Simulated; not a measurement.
# TiRh: fixed spin moment, part 2 of 4

Does TiRh want a moment, and how stiff is it? The total moment is held at a row of values. The runs shown use PAW.

DFT PBE; a Materials Project cell. Earlier steps stand in the parts before.

## (7) Total moment held at 0.6 μB, PAW

Contents of input.yaml:

```yaml
crystal:
  lattice:
    - [3.115202, 0.0, 0.0]
    - [0.0, 3.115202, 0.0]
    - [0.0, 0.0, 3.115202]
  atoms:
    - { symbol: Ti, position: [0.5, 0.5, 0.5], spin: 0.3 }
    - { symbol: Rh, position: [0.0, 0.0, 0.0], spin: 0.3 }
magnetization:
  spin_polarized: true
  initial_magnetization: 0.6
  spin_locking: { lock_magnetization: hard }
kpoints:
  mp_grid: { grid: [12, 12, 12] }
scf:
  occupations: { method: fermi_dirac, width: 0.05 }
  lower_state_search: "off"
hamiltonian:
  xc: pbe
  pseudopotentials: { kind: paw }
output:
  forces: true
  stress: true
  eigenvalues: true
  write_density: true
  write_potential: true
  elf: true
  volumetric_format: npy
```

Run with:

```
dft run input.yaml --threads 1 --pin off --max-ram 3072MiB --backend cpu --events-out ev --progress --plain --runs-dir out
```

Output, cut to the lines that bear on the results:

```text
Warning: output.stress: scf.convergence.dr2_threshold = 1e-7 eV (the SCF's general default) is looser than the 2e-10 eV advised for a printed stress (1e-10 eV for each atom of the cell: 2). What an SCF threshold leaves in a stress goes as its square root, and in the free energy as the [...]
Pseudopotentials: kind: paw
Pseudopotential: Ti, paw, valence charge 12, recommended cutoff 420 eV (normal)
Pseudopotential: Rh, paw, valence charge 17, recommended cutoff 420 eV (normal)
Functional definition: PBE
[...]
Crystal: 2 atoms, lattice volume = 30.231 Å³
[...]
--- Forces (eV/Å), atoms counted from 1 ---
  atom   1  Ti     0.00000000     0.00000000     0.00000000
  atom   2  Rh    -0.00000000    -0.00000000    -0.00000000
[...]
--- Stress (GPa, compression-positive) ---
       -0.610907       0.000000       0.000000
        0.000000      -0.610907       0.000000
        0.000000       0.000000      -0.610907
  P = ⅓ Tr σ = -0.6109 GPa (-6.109 kbar)
--- Band table (eV; the first three rows and the last of 168) ---
  k-point 0 ↑: bands = ["-60.6380", "-39.3411", "-28.5070", "-28.5070", "-28.5070", "-15.4880", "-15.4880", "-15.4880", "10.8050", "13.0976", "13.0976", "15.9366", "15.9366", "15.9366", "18.9811", "18.9811", "20.6452", "20.6452", "20.6452"]
[...]
```

It took 9.3 s on 1 thread of Arm Neoverse V2, shared host; peak memory 0.36 GiB.

In short: total moment 0.60 μB; site moments Ti1 0.29, Rh2 0.23 μB; pressure -0.61 GPa; no gap.

Density in a lattice plane of the grid's cell (edges 3.12 and 3.12 Å, at 0.000 of the third edge), which holds Rh.

Ten even steps from '0' (0.17 e/Å³) to '9' (15.14 e/Å³):
```
987532100000000000123578
765431000000000000013456
544321000000000000012344
222110000000000000001122
110000000000000000000001
000000000000000000000000
000000000000000000000000
000000000000000000000000
000000000000000000000000
000000000000000000000000
000000000000000000000000
000000000000000000000000
000000000000000000000000
000000000000000000000000
110000000000000000000001
222110000000000000001122
544321000000000000012344
765431000000000000013456
987532100000000000123578
997642100000000000124679
```
Columns run along the first of these edges and rows up along the second, over one cell in 24 and 20 even steps from the bottom left corner. Atoms in the plane (fractional): Rh at (0.00, 0.00).

ELF in the same plane.

Ten even steps from '0' (0.21) to '9' (0.77):
```
999986410011211001468999
999875310012221001357899
888764210012221001246788
766542111122322111124566
443221011223332211012234
111100112222322221100111
000001122222222222110000
000112222221112222221100
111222322211111222322211
222233332211011223333222
111222322211111222322211
000112222221112222221100
000001122222222222110000
111100112222322221100111
443221011223332211012234
766542111122322111124566
888764210012221001246788
999875310012221001357899
999986410011211001468999
999986410001210001468999
```
Columns run along the first of these edges and rows up along the second, over one cell in 24 and 20 even steps from the bottom left corner. Atoms in the plane (fractional): Rh at (0.00, 0.00).

Both are smooth fields of the valence electrons: close to the nuclei they are not physical.

Spin density (up less down) in a lattice plane of the grid's cell (edges 3.12 and 3.12 Å, at 0.000 of the third edge), which holds Rh.

Ten even steps from ' ' (0.00 e/Å³) to '@' (0.27 e/Å³):
```
**++++**++==::..                  ..::==++**++++
%%**==::--::....                  ....::--::==**
@@**--......                          ......--**
##++--....                              ....--++
----::..                                  ..::--
......                                      ....
                                                
                                                
                                                
                                                
                                                
                                                
                                                
......                                      ....
----::..                                  ..::--
##++--....                              ....--++
@@**--......                          ......--**
%%**==::--::....                  ....::--::==**
**++++**++==::..                  ..::==++**++++
****##@@%%**--::..              ..::--**%%@@##**
```
Columns run along the first of these edges and rows up along the second, over one cell in 24 and 20 even steps from the bottom left corner. Atoms in the plane (fractional): Rh at (0.00, 0.00).

## (8) Total moment held at 1 μB, PAW

Contents of input.yaml:

```yaml
crystal:
  lattice:
    - [3.115202, 0.0, 0.0]
    - [0.0, 3.115202, 0.0]
    - [0.0, 0.0, 3.115202]
  atoms:
    - { symbol: Ti, position: [0.5, 0.5, 0.5], spin: 0.5 }
    - { symbol: Rh, position: [0.0, 0.0, 0.0], spin: 0.5 }
magnetization:
  spin_polarized: true
  initial_magnetization: 1.0
  spin_locking: { lock_magnetization: hard }
kpoints:
  mp_grid: { grid: [12, 12, 12] }
scf:
  occupations: { method: fermi_dirac, width: 0.05 }
  lower_state_search: "off"
hamiltonian:
  xc: pbe
  pseudopotentials: { kind: paw }
output:
  forces: true
  stress: true
  eigenvalues: true
```

Run with:

```
dft run input.yaml --threads 1 --pin off --max-ram 3072MiB --backend cpu --events-out ev --progress --plain --runs-dir out
```

Output:

```text
Warning: output.stress: scf.convergence.dr2_threshold = 1e-7 eV (the SCF's general default) is looser than the 2e-10 eV advised for a printed stress (1e-10 eV for each atom of the cell: 2). What an SCF threshold leaves in a stress goes as its square root, and in the free energy as the threshold itself, and one threshold admits the most on a small cell: of the crystals measured, under no hybrid functional and no lock of the moments, on runs that ended without the residual-converged pass, on stresses that held no estimate of that error, the worst erred by over 100 MPa in a component at 1e-7 eV an atom and by under 5 at 1e-10. Set scf.convergence.dr2_threshold to 2e-10 eV or tighter. The threshold is an SCF's pass mark: one that does not reach it within its budget of iterations ends unconverged, or closes short of it on a stop that the run arms, and scf.convergence.dr2_threshold's page says what that costs each kind of run
Engine: dft
Pseudopotentials: kind: paw
Pseudopotential: Ti, paw, valence charge 12, recommended cutoff 420 eV (normal)
Pseudopotential: Rh, paw, valence charge 17, recommended cutoff 420 eV (normal)
Functional definition: PBE
  parameter kappa = 0.804
  parameter beta = 0.06672455060314922
  exchange = pbe_x(kappa = kappa, mu = beta*pi^2/3)
  correlation = pbe_c(beta = beta)
Crystal: 2 atoms, lattice volume = 30.231 Å³
Basis set: ecut = 420 eV, 619 PW (Γ), exchange–correlation on 48×48×48 points (8 copies of the dense FFT grid, shifted against one another)
Bands: 19, of which v1, the nominal top of the filled ones, is band 15 counted from 1 (14 counted from 0)
Symmetry: 48 space group operations
Space group: Pm-3m (ITA 221), of the structure as read, at distance tolerance 3.1e-5 Å
Magnetic group: BNS 221.92 (UNI 1594), of the structure as read, at distance tolerance 3.1e-5 Å
k-points: 84 of 1728
Non-local potential: Ti, projectors of the file, l = 0: 3, l = 1: 2, l = 2: 3, l = 3: 1
Non-local potential: Rh, projectors of the file, l = 0: 3, l = 1: 2, l = 2: 2, l = 3: 1
PAW form: soft (Blöchl's): semilocal exchange-correlation on the pseudo side does not see the compensation charge
PAW one-centre angular grid: Ti, 590 points (default); XC on 64 Gauss nodes
PAW one-centre angular grid: Rh, 590 points (default); XC on 64 Gauss nodes
Initial density: superposition of atomic densities (chi_scale 0.1, normalization cell)
Starting moments: Σ|m| = 1 μB on 2 of 2 sites
Initial wavefunctions: pseudopotential atomic-orbital guess
Functional: x = pbe(κ = 0.804, μ = 0.2195149727645171), c = pbe(β = 0.06672455060314922)
SCF iter   1: F=—  HF=-8904.875265 eV  |F-HF|=—  |Δ(HF+E_count)|=         —  Δρ=6.60e-2 (↑6.60e-2 ↓6.25e-2)  dr2=5.76e0  dr2_m=4.54e-2  M=1.000 μB ∫|m|=1.000 μB  β_m=0.30  ethr=3.10e-3  ⟨swp⟩=4.1  Hψ=12492  notcnv=0
preconditioner: auto → none  [metal: Δε(μ)=0.007 eV  Ē_g=4.555 eV  σ=0.050 eV  W_gap=0.03  n_scr=6 (ndim 8)  ℏωp=24.4 eV  f_vac=0.000  D(μ)=2.55/eV (n_scr^D=26)  sad-step TF]
SCF iter   2: F=—  HF=-8904.146007 eV  |F-HF|=—  |Δ(HF+E_count)|=   7.29e-1  Δρ=3.12e-2 (↑3.12e-2 ↓2.58e-2)  dr2=8.73e-1  dr2_m=3.16e-2  M=1.000 μB ∫|m|=1.000 μB  β_m=0.33  ethr=3.10e-3  ⟨swp⟩=2.2  Hψ=6429  notcnv=0  defer=10
SCF iter   3: F=—  HF=-8903.942636 eV  |F-HF|=—  |Δ(HF+E_count)|=   2.03e-1  Δρ=1.72e-2 (↑1.66e-2 ↓1.72e-2)  dr2=3.60e-1  dr2_m=1.19e-2  M=1.000 μB ∫|m|=1.000 μB  β_m=0.34  ethr=3.01e-3  ⟨swp⟩=2.3  Hψ=5368  notcnv=0  defer=10
SCF iter   4: F=—  HF=-8903.911992 eV  |F-HF|=—  |Δ(HF+E_count)|=   3.06e-2  Δρ=9.25e-3 (↑4.54e-3 ↓9.25e-3)  dr2=2.89e-2  dr2_m=4.57e-3  M=1.000 μB ∫|m|=1.001 μB  β_m=0.59  ethr=1.24e-3  ⟨swp⟩=2.2  Hψ=4862  notcnv=0  defer=5
SCF iter   5: F=—  HF=-8903.918123 eV  |F-HF|=—  |Δ(HF+E_count)|=   6.13e-3  Δρ=1.75e-3 (↑1.25e-3 ↓1.75e-3)  dr2=2.56e-4  dr2_m=5.02e-4  M=1.000 μB ∫|m|=1.002 μB  β_m=0.64  ethr=9.95e-5  ⟨swp⟩=2.6  Hψ=6525  notcnv=0  defer=3
SCF iter   6: F=—  HF=-8903.918528 eV  |F-HF|=—  |Δ(HF+E_count)|=   4.06e-4  Δρ=6.21e-4 (↑6.21e-4 ↓4.69e-4)  dr2=1.23e-4  dr2_m=6.27e-5  M=1.000 μB ∫|m|=1.003 μB  β_m=0.73  ethr=8.82e-7  ⟨swp⟩=2.0  Hψ=5656  notcnv=0  defer=3
SCF iter   7: F=—  HF=-8903.918565 eV  |F-HF|=—  |Δ(HF+E_count)|=   3.70e-5  Δρ=1.40e-4 (↑1.40e-4 ↓1.06e-4)  dr2=1.62e-6  dr2_m=4.05e-6  M=1.000 μB ∫|m|=1.003 μB  β_m=0.83  ethr=4.24e-7  ⟨swp⟩=2.3  Hψ=4589  notcnv=0  defer=3
SCF iter   8: F=—  HF=-8903.918571 eV  |F-HF|=—  |Δ(HF+E_count)|=   5.78e-6  Δρ=6.96e-5 (↑4.95e-5 ↓6.96e-5)  dr2=1.72e-7  dr2_m=9.37e-7  M=1.000 μB ∫|m|=1.003 μB  β_m=0.91  ethr=5.60e-9  ⟨swp⟩=2.2  Hψ=5254  notcnv=0  defer=3
iter 9 did not close the SCF: its close was put off for a magnetic moment that had not settled (scf_convergence_deferred on its scf_iter line)
SCF iter   9: F=-8903.918572 eV  HF=-8903.918572 eV  |F-HF|=7.61e-9  |Δ(HF+E_count)|=   6.18e-7  Δρ=1.93e-5 (↑1.16e-5 ↓1.93e-5)  dr2=2.67e-8  dr2_m=6.06e-8  M=1.000 μB ∫|m|=1.003 μB  β_m=0.96  ethr=3.45e-10  ⟨swp⟩=4.8  Hψ=11780  notcnv=0
SCF iter  10: F=-8903.918572 eV  HF=-8903.918572 eV  |F-HF|=5.46e-11  |Δ(HF+E_count)|=   3.89e-8  Δρ=1.61e-6 (↑1.61e-6 ↓6.03e-7)  dr2=4.83e-10  dr2_m=2.43e-10  M=1.000 μB ∫|m|=1.003 μB  ethr=9.22e-11  ⟨swp⟩=1.8  Hψ=9996  notcnv=0
SCF 1 converged in 10 iterations: F = -8903.918572 eV  dr2 = 4.83e-10
SCF converged after 10 iterations
Stability checked in part: among states of this total moment the steps that led to this state did not find it unstable. No probe was made; neither looks for a lower state of another moment (fixed_total_moment; see scf.lower_state_search)
Magnetization: 1.0000 μB (15.0000 up, 14.0000 down)
Absolute magnetization: 1.0011 μB (∫|ρ↑−ρ↓|, with the PAW one-centre terms)
Spin contamination: 0.0018 ħ² per cell (⟨S²⟩ above its minimum at these occupations)
Per-site moments (μB) at R_I (Å): [(0.4885510884197328, 1.1128606788420377), (0.36609060713186814, 1.1128606788420377)]
Free energy (F): -8903.918572 eV
Harris-Foulkes:  -8903.918572 eV  (|F-HF|=5.46e-11)
Internal energy: -8903.898189 eV  (E = F + TS)
E sigma→0 (E₀):  -8903.908380 eV
Entropy (-TS):   -0.020383 eV (-10.191 meV/atom)
Fermi energy:    18.195321 (↑ 18.461426, ↓ 17.929215) eV
--- Per-component energies (eV) ---
  E_band       = -265.156487
  E_kinetic    = 846.229328
  E_local      = -2494.008751  (includes V_loc(G=0)·N_el)
  E_nonlocal   = 362.022271
  E_hartree    = 931.935982
  E_xc         = -320.173064
  E_vxc        = -401.568140  (∫ρ·V_xc dr)
  E_paw        = -4634.295429  (= ΣΔE_a)
  E_vpaw       = -441.705208  (= ΣTr[D̂ρ^β])
  E_aug_tail   = 0.000990  (compensation charges beyond the density's cutoff)
  E_ewald      = -3595.609516
  E_smearing   = -0.020383  (= −TS)
  E_closure    = 0.000000  (closes the sum)
  Σ components = -8903.918572   (vs F -8903.918572, Δ=0.00e0)
--- Forces (eV/Å), atoms counted from 1 ---
  atom   1  Ti     0.00000000     0.00000000     0.00000000
  atom   2  Rh    -0.00000000     0.00000000    -0.00000000
  max |Σ_I F_I| component: 6.17e-29 eV/Å
--- Stress (GPa, compression-positive) ---
        0.230545       0.000000       0.000000
        0.000000       0.230545       0.000000
        0.000000       0.000000       0.230545
  P = ⅓ Tr σ = 0.2305 GPa (2.305 kbar)
--- Band table (eV; the first three rows and the last of 168) ---
  k-point 0 ↑: bands = ["-60.7057", "-39.3741", "-28.5756", "-28.5756", "-28.5756", "-15.5248", "-15.5248", "-15.5248", "10.7577", "13.0224", "13.0224", "15.8940", "15.8940", "15.8940", "18.9059", "18.9059", "20.6063", "20.6063", "20.6063"]
  k-point 1 ↑: bands = ["-60.7053", "-39.3731", "-28.5807", "-28.5750", "-28.5750", "-15.5387", "-15.5244", "-15.5244", "10.8930", "13.0811", "13.1114", "15.8720", "15.8720", "15.9296", "18.8045", "18.9431", "20.4008", "20.4008", "20.5506"]
  k-point 2 ↑: bands = ["-60.7043", "-39.3704", "-28.5947", "-28.5733", "-28.5733", "-15.5765", "-15.5235", "-15.5235", "11.2844", "13.2516", "13.3618", "15.8138", "15.8138", "16.0311", "18.5182", "19.0383", "19.9145", "19.9145", "20.3944"]
  k-point 83 ↓: bands = ["-60.4105", "-38.8402", "-28.3551", "-28.3551", "-28.3551", "-15.2073", "-15.2073", "-15.2073", "14.4134", "14.4134", "14.4134", "16.7556", "16.7556", "16.7556", "17.7639", "17.7639", "21.0620", "21.0620", "26.5030"]
```

It took 6.4 s on 1 thread of Arm Neoverse V2, shared host; peak memory 0.36 GiB.

In short: total moment 1.00 μB; site moments Ti1 0.49, Rh2 0.37 μB; pressure 0.23 GPa; no gap.

(Part 2 of 4 ends here.)
